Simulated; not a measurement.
# CH₄SnTe: single points with varied inputs

How do the results and run time of CH₄SnTe respond when the settings are drawn wide?

The runs use an electronic-structure code, Gaussian basis; the settings change from run to run.

## (1) The relaxed structure

The structure was relaxed beforehand with PBE0-D4 in a triple-zeta def2 set. Sn, Te take a core potential in def2 sets; no spin-orbit term is included.

SMILES `[CH2]1[SnH2][Te]1`, 7 atoms, charge 0, spin multiplicity 1.

Atoms are counted from 1 here; the program's logs count them from 0.

Bond lengths: C1–Sn2 2.119 Å, C1–Te3 2.209 Å, C1–H4 1.084 Å, C1–H5 1.084 Å, Sn2–Te3 2.681 Å, Sn2–H6 1.695 Å, Sn2–H7 1.695 Å. Angles: Sn2–C1–Te3 76.5°, Sn2–C1–H4 117.9°, Sn2–C1–H5 117.9°, Te3–C1–H4 112.3°, Te3–C1–H5 112.3°, H4–C1–H5 114.1°, C1–Sn2–Te3 53.3°, C1–Sn2–H6 118.8°, C1–Sn2–H7 118.8°, Te3–Sn2–H6 118.1°, Te3–Sn2–H7 118.1°, H6–Sn2–H7 115.6°, C1–Te3–Sn2 50.2°.

## (2) revPBE0/x2c-TZVPPall

Set apart from the defaults: finite nuclei, the search for lower states set to off.

Input file in.yaml:

```yaml
crystal:
  periodic: [false, false, false]
  atoms:
    - {symbol: C, position_ang: [-0.772733, -0.462934, -0.589856]}
    - {symbol: Sn, position_ang: [0.749220, 0.602905, 0.428299]}
    - {symbol: Te, position_ang: [-0.147737, -1.856380, 1.006668]}
    - {symbol: H, position_ang: [-0.549450, -0.845291, -1.579319]}
    - {symbol: H, position_ang: [-1.796417, -0.128656, -0.465655]}
    - {symbol: H, position_ang: [0.305789, 1.876452, 1.455344]}
    - {symbol: H, position_ang: [2.272628, 0.746003, -0.301181]}
basis:
  gaussian: {orbitals: x2c-TZVPPall, nuclear_model: gaussian}
hamiltonian: {xc: {name: revPBE0}}
scf: {lower_state_search: off}
output: {forces: true}
```

Command:

```bash
dft run in.yaml --threads 2 --pin off --events-out ev --progress --plain --max-ram 4352MiB
```

Standard output, cut to the lines that bear on the results:

```text
Functional definition: revPBE0
  name "revPBE0"
  cite "Zhang & Yang, Phys. Rev. Lett. 80, 890 (1998) doi:10.1103/PhysRevLett.80.890"
  cite "Adamo & Barone, J. Chem. Phys. 110, 6158 (1999) doi:10.1063/1.478522"
  cite "Perdew, Burke & Ernzerhof, Phys. Rev. Lett. 77, 3865 (1996) doi:10.1103/PhysRevLett.77.3865"
[...]
1687 factors; their error is unknown
[...]
mean field -354032.02725210 eV, -13010.4370299877 hartree, gradient 6.6e-6 eV, S^2 0.000000; 0 other end points of the search recorded, 0 dependent functions left out
[...]
reference -354032.02728599 eV, -13010.4370312330 hartree; 56, 56 occupied and 151, 151 virtual orbitals, 1687 factors
Total energy: -354032.02728599 eV, -13010.4370312330 hartree
Relativity: scalar
Atom 0 at    -0.772733    -0.462934    -0.589856 Å, force    -0.120818    -0.000573    -0.134912 eV/Å
Atom 1 at     0.749220     0.602905     0.428299 Å, force     0.079951     0.085709     0.034470 eV/Å
Atom 2 at    -0.147737    -1.856380     1.006668 Å, force    -0.008489    -0.158101     0.092194 eV/Å
Atom 3 at    -0.549450    -0.845291    -1.579319 Å, force    -0.013261     0.004394     0.009053 eV/Å
Atom 4 at    -1.796417    -0.128656    -0.465655 Å, force     0.009374    -0.008356    -0.011006 eV/Å
Atom 5 at     0.305789     1.876452     1.455344 Å, force    -0.014352     0.062052     0.041762 eV/Å
Atom 6 at     2.272628     0.746003    -0.301181 Å, force     0.067596     0.014875    -0.031561 eV/Å
Dipole moment:     0.048906     0.374036    -0.185965 e Å
Checks for a lower state left out: stability, starts, cluster_reference, orbital_swaps, neighbouring_geometries, increment
```

Run time: 3.2 s. Hardware: 2 threads of AMD EPYC 9R45, shared host; peak memory 0.76 GiB.

Largest force 0.183 eV/Å, dipole 2.02 D.

## (3) revPBE0/def2-mTZVP

Options: D4 dispersion, the search for lower states set to off.

in.yaml, as its differences from that of step 2:

```diff
@@ -11,4 +11,4 @@
 basis:
-  gaussian: {orbitals: x2c-TZVPPall, nuclear_model: gaussian}
-hamiltonian: {xc: {name: revPBE0}}
+  gaussian: {orbitals: def2-mTZVP}
+hamiltonian: {xc: {name: revPBE0}, dispersion: d4}
 scf: {lower_state_search: off}
```

The command is unchanged.

Standard output, cut to the lines that bear on the results:

```text
Functional definition: revPBE0
  name "revPBE0"
  cite "Zhang & Yang, Phys. Rev. Lett. 80, 890 (1998) doi:10.1103/PhysRevLett.80.890"
  cite "Adamo & Barone, J. Chem. Phys. 110, 6158 (1999) doi:10.1063/1.478522"
  cite "Perdew, Burke & Ernzerhof, Phys. Rev. Lett. 77, 3865 (1996) doi:10.1103/PhysRevLett.77.3865"
[...]
1167 factors; integrals over basis functions are off by at most 1.1e-3 eV
[...]
mean field -14228.50879727 eV, -522.8880538701 hartree, gradient 4.8e-6 eV, S^2 0.000000; 0 other end points of the search recorded, 0 dependent functions left out
[...]
reference -14228.50884033 eV, -522.8880554525 hartree; 28, 28 occupied and 75, 75 virtual orbitals, 1167 factors
Total energy: -14228.94326167 eV, -522.9040201420 hartree
Atom 0 at    -0.772733    -0.462934    -0.589856 Å, force    -0.117050     0.041306    -0.157652 eV/Å
Atom 1 at     0.749220     0.602905     0.428299 Å, force     0.121952     0.218185    -0.003742 eV/Å
Atom 2 at    -0.147737    -1.856380     1.006668 Å, force    -0.039859    -0.341811     0.175292 eV/Å
Atom 3 at    -0.549450    -0.845291    -1.579319 Å, force    -0.034278     0.000536    -0.007010 eV/Å
Atom 4 at    -1.796417    -0.128656    -0.465655 Å, force    -0.007453    -0.014610    -0.030806 eV/Å
Atom 5 at     0.305789     1.876452     1.455344 Å, force    -0.023713     0.083904     0.067450 eV/Å
Atom 6 at     2.272628     0.746003    -0.301181 Å, force     0.100401     0.012490    -0.043532 eV/Å
Dipole moment:     0.049884     0.384958    -0.191900 e Å
Checks for a lower state left out: stability, starts, cluster_reference, orbital_swaps, neighbouring_geometries, increment
```

It took 1.1 s on 2 threads of AMD EPYC 9R45, shared host.

Largest force 0.386 eV/Å, dipole 2.08 D.

## (4) wB97X/ANO-RCC-VTZP

Set apart from the defaults: the search for lower states set to light.

in.yaml, as its differences from that of step 3:

```diff
@@ -11,5 +11,5 @@
 basis:
-  gaussian: {orbitals: def2-mTZVP}
-hamiltonian: {xc: {name: revPBE0}, dispersion: d4}
-scf: {lower_state_search: off}
+  gaussian: {orbitals: ANO-RCC-VTZP}
+hamiltonian: {xc: {name: wB97X}}
+scf: {lower_state_search: light}
 output: {forces: true}
```

Launched as before.

Standard output, cut to the lines that bear on the results:

```text
Functional definition: wB97X
  name "wB97X"
  cite "Chai & Head-Gordon, J. Chem. Phys. 128, 084106 (2008) doi:10.1063/1.2834918"
  cite "Becke, J. Chem. Phys. 107, 8554 (1997) doi:10.1063/1.475007"
[...]
  # The coefficients of nought are those of the uniform gas.
[...]
      + exact_x_lr(omega)
[...]
      + integral(e_c_pw_opposite_spin*poly(b97_u_opposite, 1, cos1, cos2, cos3, cos4))
1909 factors; their error is unknown
350 factors; integrals over basis functions are off by at most 1.0e-5 eV
[...]
mean field -354054.10728305 eV, -13011.2484561587 hartree, gradient 7.9e-5 eV, S^2 0.000000; 0 other end points of the search recorded, 0 dependent functions left out
[...]
reference -354054.10722074 eV, -13011.2484538687 hartree; 56, 56 occupied and 166, 166 virtual orbitals, 1909 factors
Total energy: -354054.10722074 eV, -13011.2484538687 hartree
Relativity: scalar
Atom 0 at    -0.772733    -0.462934    -0.589856 Å, force     0.016877    -0.040041     0.044647 eV/Å
Atom 1 at     0.749220     0.602905     0.428299 Å, force    -0.022788    -0.044415     0.003190 eV/Å
Atom 2 at    -0.147737    -1.856380     1.006668 Å, force    -0.001249     0.094862    -0.062491 eV/Å
Atom 3 at    -0.549450    -0.845291    -1.579319 Å, force    -0.042205     0.043129     0.067483 eV/Å
Atom 4 at    -1.796417    -0.128656    -0.465655 Å, force     0.077608    -0.025461    -0.039361 eV/Å
Atom 5 at     0.305789     1.876452     1.455344 Å, force     0.019632    -0.033397    -0.036806 eV/Å
Atom 6 at     2.272628     0.746003    -0.301181 Å, force    -0.047875     0.005323     0.023338 eV/Å
Dipole moment:     0.072646     0.407603    -0.180987 e Å
```

Run time: 20 s. Hardware: 2 threads of AMD EPYC 9R45, shared host; peak memory 1.4 GiB.

Largest force 0.114 eV/Å, dipole 2.17 D.

## (5) wB97M-V/x2c-TZVPPall

This run has charge +1, multiplicity 2, restricted open-shell orbitals.

in.yaml, as its differences from that of step 4:

```diff
@@ -11,5 +11,6 @@
 basis:
-  gaussian: {orbitals: ANO-RCC-VTZP}
-hamiltonian: {xc: {name: wB97X}}
-scf: {lower_state_search: light}
+  gaussian: {orbitals: x2c-TZVPPall}
+total_charge: 1
+magnetization: {spin_polarized: false, initial_magnetization: 1}
+hamiltonian: {xc: {name: wB97M-V}}
 output: {forces: true}
```

Same command.

Standard output, cut to the lines that bear on the results:

```text
Functional definition: wB97M-V
  name "wB97M-V"
  cite "Mardirossian & Head-Gordon, J. Chem. Phys. 144, 214110 (2016) doi:10.1063/1.4952647"
  cite "Becke, J. Chem. Phys. 107, 8554 (1997) doi:10.1063/1.475007"
  cite "Vydrov & Van Voorhis, J. Chem. Phys. 133, 244103 (2010) doi:10.1063/1.3521275"
  # Of w^i u^j: cxij and so on, Table III.
[...]
  gx(w, u) = 1 - cx + cx01*u + cx10*w
  gss(w, u) = css00 + css04*u^4 + css10*w + css20*w^2 + css43*w^4*u^3
  gos(w, u) = cos00 + cos10*w + (cos20 + cos21*u)*w^2 + (cos60 + cos61*u)*w^6
[...]
      + integral(e_c_pw_mod_opposite_spin*gos(b97_w_opposite, b97_u_opposite)) + vv10(b, c)
1635 factors; their error is unknown
280 factors; integrals over basis functions are off by at most 7.2e-6 eV
[...]
mean field -354016.93716409 eV, -13009.8824794817 hartree, gradient 4.4e-5 eV, S^2 0.750000; 3 other end points of the search recorded, 0 dependent functions left out
[...]
reference -354016.93720849 eV, -13009.8824811136 hartree; 56, 55 occupied and 151, 152 virtual orbitals, 1635 factors
Total energy: -354016.93720849 eV, -13009.8824811136 hartree
Relativity: scalar
Atom 0 at    -0.772733    -0.462934    -0.589856 Å, force     0.358592     0.220204     0.259809 eV/Å
Atom 1 at     0.749220     0.602905     0.428299 Å, force     0.473504     1.648278    -0.530479 eV/Å
Atom 2 at    -0.147737    -1.856380     1.006668 Å, force    -0.514292    -0.784241    -0.071164 eV/Å
Atom 3 at    -0.549450    -0.845291    -1.579319 Å, force    -0.048859    -0.207616     0.089350 eV/Å
Atom 4 at    -1.796417    -0.128656    -0.465655 Å, force    -0.039891    -0.212538     0.081490 eV/Å
Atom 5 at     0.305789     1.876452     1.455344 Å, force    -0.046544    -0.371076     0.024863 eV/Å
Atom 6 at     2.272628     0.746003    -0.301181 Å, force    -0.182510    -0.293011     0.146131 eV/Å
Dipole moment:    -0.066195     0.079377    -0.125216 e Å
```

Wall time 26 s (2 threads of AMD EPYC 9R45, shared host); peak memory 1.4 GiB.

Largest force 1.795 eV/Å.

## (6) BLYP/def2-TZVPP

Options: atoms shaken by 0.03 Å, D4 dispersion, high accuracy.

Input file in.yaml:

```yaml
crystal:
  periodic: [false, false, false]
  atoms:
    - {symbol: C, position_ang: [-0.731696, -0.441544, -0.554605]}
    - {symbol: Sn, position_ang: [0.804062, 0.608788, 0.409647]}
    - {symbol: Te, position_ang: [-0.191027, -1.867739, 1.052252]}
    - {symbol: H, position_ang: [-0.595395, -0.834970, -1.566097]}
    - {symbol: H, position_ang: [-1.738714, -0.101577, -0.441901]}
    - {symbol: H, position_ang: [0.241042, 1.878759, 1.487617]}
    - {symbol: H, position_ang: [2.228855, 0.757287, -0.298612]}
basis:
  gaussian: {orbitals: def2-TZVPP}
hamiltonian: {xc: {name: BLYP}, dispersion: d4}
accuracy: high
```

Same command.

Standard output:

```text
Functional definition: BLYP
  name "BLYP"
  cite "Becke, Phys. Rev. A 38, 3098 (1988) doi:10.1103/PhysRevA.38.3098"
  cite "Lee, Yang & Parr, Phys. Rev. B 37, 785 (1988) doi:10.1103/PhysRevB.37.785"
  parameter beta = 0.0042
  parameter a = 0.04918
  parameter b = 0.132
  parameter c = 0.2533
  parameter d = 0.349
  exchange = b88_x(beta = beta)
  correlation = lyp_c(a = a, b = b, c = c, d = d)
3530 factors; integrals over basis functions are off by at most 4.2e-9 eV
mean field evaluation 1: about -14208.5971 eV, gradient 7.8e1 eV
mean field evaluation 2: about -14103.7718 eV, gradient 1.5e2 eV
mean field evaluation 4: about -14221.6976 eV, gradient 2.4e1 eV
mean field evaluation 8: about -14223.0643 eV, gradient 9.5e-1 eV
mean field evaluation 16: about -14223.0620 eV, gradient 7.1e-4 eV
mean field -14223.06201764 eV, -522.6878884105 hartree, gradient 6.6e-8 eV, S^2 0.000000; 0 other end points of the search recorded, 0 dependent functions left out
reference -14223.06207104 eV, -522.6878903729 hartree; 28, 28 occupied and 159, 159 virtual orbitals, 3530 factors
Total energy: -14223.44835935 eV, -522.7020862065 hartree
```

It took 4.8 s on 2 threads of AMD EPYC 9R45, shared host; peak memory 0.89 GiB.

## (7) HF/def2-SVPD

This run has charge +1, multiplicity 2, atoms shaken by 0.03 Å.

Input file in.yaml:

```yaml
crystal:
  periodic: [false, false, false]
  atoms:
    - {symbol: C, position_ang: [-0.805491, -0.523987, -0.603901]}
    - {symbol: Sn, position_ang: [0.734251, 0.593811, 0.398511]}
    - {symbol: Te, position_ang: [-0.175506, -1.830412, 0.978765]}
    - {symbol: H, position_ang: [-0.569827, -0.856455, -1.554666]}
    - {symbol: H, position_ang: [-1.804527, -0.119065, -0.485148]}
    - {symbol: H, position_ang: [0.338112, 1.920822, 1.490475]}
    - {symbol: H, position_ang: [2.281745, 0.741197, -0.328716]}
basis:
  gaussian: {orbitals: def2-SVPD}
total_charge: 1
magnetization: {spin_polarized: true, initial_magnetization: 1}
hamiltonian: {xc: {name: HF}}
```

The command is unchanged.

Standard output:

```text
Functional definition: HF
  name "HF"
  cite "Fock, Z. Phys. 61, 126 (1930) doi:10.1007/BF01340294"
  parent pbe
  exchange = exact_x
  correlation = 0
1388 factors; integrals over basis functions are off by at most 1.1e-3 eV
mean field evaluation 1: about -14151.2514 eV, gradient 2.6e1 eV
mean field evaluation 2: about -14151.3426 eV, gradient 2.6e1 eV
mean field evaluation 4: about -14155.4150 eV, gradient 2.2e0 eV
mean field evaluation 8: about -14155.4940 eV, gradient 2.4e-1 eV
mean field evaluation 16: about -14155.4965 eV, gradient 1.5e-5 eV
mean field evaluation 32: about -14154.5907 eV, gradient 6.3e-1 eV
mean field evaluation 64: about -14152.5417 eV, gradient 1.1e1 eV
mean field -14155.49648301 eV, -520.2049008105 hartree, gradient 1.5e-5 eV, S^2 0.767124; 3 other end points of the search recorded, 0 dependent functions left out
reference -14155.49648301 eV, -520.2049008105 hartree; 28, 27 occupied and 91, 92 virtual orbitals, 1388 factors
Total energy: -14155.49648301 eV, -520.2049008105 hartree
```

It took 2.6 s on 2 threads of AMD EPYC 9R45, shared host.

⟨S²⟩ 0.767.

## (8) HSE06/def2-SVP

Options: finite nuclei, relativity set to scalar, the search for lower states set to full.

Input file in.yaml:

```yaml
crystal:
  periodic: [false, false, false]
  atoms:
    - {symbol: C, position_ang: [-0.772733, -0.462934, -0.589856]}
    - {symbol: Sn, position_ang: [0.749220, 0.602905, 0.428299]}
    - {symbol: Te, position_ang: [-0.147737, -1.856380, 1.006668]}
    - {symbol: H, position_ang: [-0.549450, -0.845291, -1.579319]}
    - {symbol: H, position_ang: [-1.796417, -0.128656, -0.465655]}
    - {symbol: H, position_ang: [0.305789, 1.876452, 1.455344]}
    - {symbol: H, position_ang: [2.272628, 0.746003, -0.301181]}
basis:
  gaussian: {orbitals: def2-SVP, nuclear_model: gaussian}
hamiltonian: {xc: {name: HSE06}, pseudopotentials: {relativity: scalar}}
scf: {lower_state_search: full}
```

Same command.

Standard output, cut to the lines that bear on the results:

```text
Functional definition: HSE06
  name "HSE06"
  cite "Heyd, Scuseria & Ernzerhof, J. Chem. Phys. 118, 8207 (2003) doi:10.1063/1.1564060"
  cite "Krukau, Vydrov, Izmaylov & Scuseria, J. Chem. Phys. 125, 224106 (2006) doi:10.1063/1.2404663"
  cite "Heyd & Scuseria, J. Chem. Phys. 120, 7274 (2004) doi:10.1063/1.1668634"
  cite "Ernzerhof & Perdew, J. Chem. Phys. 109, 3313 (1998) doi:10.1063/1.476928"
  cite "Perdew, Burke & Ernzerhof, Phys. Rev. Lett. 77, 3865 (1996) doi:10.1103/PhysRevLett.77.3865"
  parent pbe
[...]
  # The whole range is PBE's own exchange, as in plane waves. The composition of these papers is wPBEh.
[...]
1031 factors; integrals over basis functions are off by at most 4.7e-4 eV
80 factors; integrals over basis functions are off by at most 3.0e-7 eV
[...]
mean field -14224.32345756 eV, -522.7342454725 hartree, gradient 8.2e-5 eV, S^2 0.000000; 0 other end points of the search recorded, 0 dependent functions left out
reference -14224.32349510 eV, -522.7342468523 hartree; 28, 28 occupied and 58, 58 virtual orbitals, 1031 factors
Total energy: -14224.32349510 eV, -522.7342468523 hartree
Relativity: scalar
```

Run time: 0.85 s. Hardware: 2 threads of AMD EPYC 9R45, shared host.

## (9) All runs side by side

```
               level  charge  multiplicity  geometry  functions  energy (eV)    time
revPBE0/x2c-TZVPPall       0             1   relaxed        207  -354032.027   3.2 s
  revPBE0/def2-mTZVP       0             1   relaxed        103   -14228.943   1.1 s
  wB97X/ANO-RCC-VTZP       0             1   relaxed        222  -354054.107    20 s
wB97M-V/x2c-TZVPPall       1             2   relaxed        207  -354016.937    26 s
     BLYP/def2-TZVPP       0             1    shaken        187   -14223.448   4.8 s
        HF/def2-SVPD       1             2    shaken        119   -14155.496   2.6 s
      HSE06/def2-SVP       0             1   relaxed         86   -14224.323  0.85 s
```

## (10) Outcome

```
                                         quantity                       value
                                             runs                           7
                                         quickest      HSE06/def2-SVP, 0.85 s
                                          slowest  wB97M-V/x2c-TZVPPall, 26 s
spread of total energies, same state and geometry                 339829.8 eV
                  dipole, same state and geometry              2.02 to 2.17 D
```

Run time spans a factor of 30, from HSE06/def2-SVP to wB97M-V/x2c-TZVPPall. The jobs differ in tasks and options as well as level. The totals spread over 339830 eV; they can't be compared across methods or bases. Some of these runs are scalar-relativistic and others not, which shifts the totals of all-electron atoms past neon by eV; core potentials, where a basis has them, take the core out of the total altogether. At the PBE0-D4/def2-TZVP geometry and in the same state, runs without warnings or point charges leave forces up to 0.39 eV/Å (revPBE0/def2-mTZVP). At that geometry and state the dipole changes by 7 % between the lowest and highest value.
